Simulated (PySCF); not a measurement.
# CaO (SMILES [O]=[Ca]): TPSS/def2-TZVPP

Aim: the vertical ionisation energy of CaO at TPSS/def2-TZVPP, from 2 runs. The job is set up through a Python script.

The calculation is run with PySCF 2.14.0.

5 further runs of the same task are left out: 5 set aside as unsound or not needed. Runs told in other sessions of the task aren't counted.

### 1 The system as given

CaO: 2 atoms, total charge 0, spin state singlet. SMILES: `[O]=[Ca]`. The shape comes from GFN2-xTB, which is rough for such elements, and wasn't checked as a minimum.

Bond lengths: O1–Ca2 1.846 Å.

### 2 A single-point energy at TPSS/def2-TZVPP

input.py reads:

```python
# Calcium monoxide
from pyscf import gto, dft

mol = gto.M(
    atom='''
O    0.000000   0.000000   0.000000
Ca   0.000000   0.000000   1.845680
''',
    spin=0,
    basis='def2-tzvpp',
    max_memory=1860,
    verbose=3,
    charge=0,
)

mf = dft.RKS(mol)
mf.xc = 'tpss'
mf.conv_tol = 1e-10
mf.grids.level = 5
mf.kernel()
if not mf.converged:
    mf = mf.newton().run(mf.mo_coeff, mf.mo_occ)

energy = mf.e_tot
print('Final energy', energy)
```

Command:

```bash
$ OMP_NUM_THREADS=1 python input.py
```

Standard output:

```text
converged SCF energy = -752.850499130216
Final energy -752.8504991302157
```

Wall time 21 s (1 thread of Arm Neoverse V1, shared host); peak memory 0.33 GiB.

### 3 The doublet cation at the same level

start.xyz reads:

```xyz
2

O      0.000000     0.000000     0.000000
Ca     0.000000     0.000000     1.845680
```

run.py reads:

```python
from pyscf import gto, dft

mol = gto.M(
    atom='start.xyz',
    max_memory=1860,
    charge=1,
    basis='def2-tzvpp',
    spin=1,
    verbose=4,
)

mf = dft.UKS(mol, xc='tpss')
mf.conv_tol = 1e-10
mf.grids.level = 5
mf.kernel()
if not mf.converged:
    mf = mf.newton().run(mf.mo_coeff, mf.mo_occ)

e_final = mf.e_tot
print('E = %.10f Eh' % e_final)
```

Command:

```bash
$ OMP_NUM_THREADS=1 python run.py
```

Standard output:

```text
PySCF version 2.14.0

[INPUT] num. atoms = 2
[INPUT] num. electrons = 27
[INPUT] charge = 1
[INPUT] spin (= nelec alpha-beta = 2S) = 1
[INPUT] symmetry False subgroup None
[INPUT] Mole.unit = angstrom
[INPUT] Symbol           X                Y                Z      unit          X                Y                Z       unit  Magmom
[INPUT]  1 O      0.000000000000   0.000000000000   0.000000000000 AA    0.000000000000   0.000000000000   0.000000000000 Bohr   0.0
[INPUT]  2 Ca     0.000000000000   0.000000000000   1.845680000000 AA    0.000000000000   0.000000000000   3.487829713587 Bohr   0.0

nuclear repulsion = 45.8737992215335
number of shells = 25
number of NR pGTOs = 119
number of NR cGTOs = 67
basis = def2-tzvpp
ecp = {}

******** <class 'pyscf.dft.uks.UKS'> ********
method = UKS
initial guess = minao
damping factor = 0
level_shift factor = 0
DIIS = <class 'pyscf.scf.diis.CDIIS'>
diis_start_cycle = 1
diis_space = 8
diis_damp = 0
SCF conv_tol = 1e-10
SCF conv_tol_grad = None
SCF max_cycles = 50
direct_scf = True
direct_scf_tol = 1e-13
number electrons alpha = 14  beta = 13
XC library pyscf.dft.libxc version 7.0.0
    S. Lehtola, C. Steigemann, M. J.T. Oliveira, and M. A.L. Marques.,  SoftwareX 7, 1–5 (2018)
XC functionals = tpss
    J. Tao, J. P. Perdew, V. N. Staroverov, and G. E. Scuseria.,  Phys. Rev. Lett. 91, 146401 (2003)
    J. Tao, J. P. Perdew, V. N. Staroverov, and G. E. Scuseria.,  Phys. Rev. Lett. 91, 146401 (2003)
radial grids:
    Treutler-Ahlrichs [JCP 102, 346 (1995); DOI:10.1063/1.469408] (M4) radial grids

becke partition: Becke, JCP 88, 2547 (1988); DOI:10.1063/1.454033
pruning grids: <function nwchem_prune>
grids dens level: 5
symmetrized grids: False
atomic radii adjust function: <function treutler_atomic_radii_adjust>
small_rho_cutoff = 0
Set gradient conv threshold to 1e-05
tot grids = 87720
init E= -752.76273165714
[... the frontier-level lines of each cycle are left out ...]


cycle= 1 E= -752.485469173881  delta_E= 0.277  |g|= 0.474  |ddm|= 1.44
cycle= 2 E= -749.696131489603  delta_E= 2.79  |g|= 2.45  |ddm|=  1.3
cycle= 3 E= -752.571847742219  delta_E= -2.88  |g|= 0.237  |ddm|= 1.07
cycle= 4 E= -752.589786546151  delta_E= -0.0179  |g|= 0.0612  |ddm|= 0.13
cycle= 5 E= -752.591627391743  delta_E= -0.00184  |g|= 0.013  |ddm|= 0.0413
cycle= 6 E= -752.591706427907  delta_E= -7.9e-05  |g|= 0.00315  |ddm|= 0.00948
cycle= 7 E= -752.591709589014  delta_E= -3.16e-06  |g|= 0.00111  |ddm|= 0.00191
cycle= 8 E= -752.591710199648  delta_E= -6.11e-07  |g|= 0.000159  |ddm|= 0.00062
cycle= 9 E= -752.591710212493  delta_E= -1.28e-08  |g|= 7.36e-05  |ddm|= 0.000158
cycle= 10 E= -752.591710215466  delta_E= -2.97e-09  |g|= 9.37e-06  |ddm|= 5.46e-05
cycle= 11 E= -752.591710215536  delta_E= -6.96e-11  |g|= 4.22e-07  |ddm|= 1.12e-05
Extra cycle  E= -752.591710215537  delta_E= -1.36e-12  |g|= 6.74e-07  |ddm|= 7.6e-07
converged SCF energy = -752.591710215537  <S^2> = 0.75373247  2S+1 = 2.003729
E = -752.5917102155 Eh
```

Wall time 24 s (1 thread of Arm Neoverse V1, shared host); peak memory 0.34 GiB.

### 4 What came out

Level: TPSS/def2-TZVPP.

| quantity | value |
| --- | --- |
| singlet CaO: total energy | -752.85050 Eh |
| singlet CaO: dipole moment | 8.09 D |
| singlet CaO: HOMO energy | -3.73 eV |
| singlet CaO: LUMO energy | -2.33 eV |
| singlet CaO: HOMO–LUMO gap | 1.39 eV |
| doublet cation: total energy | -752.59171 Eh |
| doublet cation: HOMO energy (highest over α and β) | -12.12 eV |
| doublet cation: LUMO energy (lowest over α and β) | -10.78 eV |
| doublet cation: ⟨S²⟩ | 0.754 |
| vertical ionisation energy (to the doublet cation) | 7.042 eV |

What this shows: The vertical ionisation energy comes to 7.04 eV (679 kJ/mol). The negative HOMO energy of the first species, 3.73 eV, lies 3.32 eV below that difference.
